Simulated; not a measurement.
Wanted: the native input for a run.

| Item | Value |
| --- | --- |
| Task | band structure |
| Functional | LDA |
| Potentials or basis | built-in PAW |
| Cutoff | 420 eV (not typed: the program's choice for these potentials) |
| k mesh | 10 × 10 × 10 |
| Occupations | fermi-dirac, width 0.05 eV |
| Spin | no spin polarisation |
| Path | [["G", "X", "Y", "S", "G", "Z", "S1", "N", "P", "Y1", "Z"], ["X", "P"]] |
| Points for each segment of the path | 14 |

TiO2 (Anatase):

```
Ti O
1.0
    -1.89210    1.89210    4.75730
     1.89210   -1.89210    4.75730
     1.89210    1.89210   -4.75730
Ti O
2 4
Cartesian
  0.0000 1.8921 2.3786
  0.0000 0.0000 0.0000
  0.0000 0.0000 7.5346
  0.0000 1.8921 0.3987
  0.0000 1.8921 4.3586
  0.0000 0.0000 1.9800
```

These files were run (other wordings do the same):

input.yaml

```yaml
crystal:
  lattice:
    - [-1.8921, 1.8921, 4.7573]
    - [1.8921, -1.8921, 4.7573]
    - [1.8921, 1.8921, -4.7573]
  atoms:
    - { symbol: Ti, position: [0.75, 0.25, 0.5] }
    - { symbol: Ti, position: [0.0, 0.0, 0.0] }
    - { symbol: O, position: [0.7919, 0.7919, 0.0] }
    - { symbol: O, position: [0.5419, 0.0419, 0.5] }
    - { symbol: O, position: [0.9581, 0.4581, 0.5] }
    - { symbol: O, position: [0.2081, 0.2081, 0.0] }
hamiltonian:
  xc: lda
  pseudopotentials: { kind: paw }
kpoints:
  mp_grid: { grid: [10, 10, 10] }
  band_path:
    path:
      - [[0.0, 0.0, 0.0], [-0.5, 0.5, 0.0], [-0.5, 0.5, -0.0790928267], [-0.2895464134, 0.2895464134, -0.2895464134], [0.0, 0.0, 0.0], [0.5, 0.5, -0.5], [0.2895464134, 0.7104535866, -0.7104535866], [0.0, 0.5, -0.5], [-0.25, 0.75, -0.25], [0.0790928267, 0.9209071733, -0.5], [0.5, 0.5, -0.5]]
      - [[-0.5, 0.5, 0.0], [-0.25, 0.75, -0.25]]
    npoints: 14
scf:
  occupations: { method: fermi_dirac, width: 0.05 }
  n_extra_bands: 15
output:
  forces: true
  stress: true
  eigenvalues: true
  fatbands: false
  write_density: true
  write_potential: true
  elf: true
  volumetric_format: npy
```

Potentials or basis: built-in PAW.

The run is started by

```bash
$ dft run input.yaml --threads 2 --pin off --max-ram 5632MiB --backend cpu --events-out ev --progress --plain --runs-dir out
```

It gave:

```
Pressure                : -6.7 GPa
Largest force           : 0.122 eV/Å
Band gap on the k mesh  : 2.03 eV, indirect (least direct gap 2.37 eV)
Band gap along the path : 2.01 eV, indirect (least direct gap 2.36 eV)
```

Caveat: the pressure holds a Pulay correction of +1.0 GPa for the finite cutoff; the PAW data sets come from PBE, with cores solved anew for the run's functional, which leaves a small shift of forces and pressure.

Run time: 28 s on 2 threads of Intel(R) Xeon(R) Processor @ 2.50GHz (Skylake/Cascade Lake), on a shared host, peak memory 0.59 GiB.
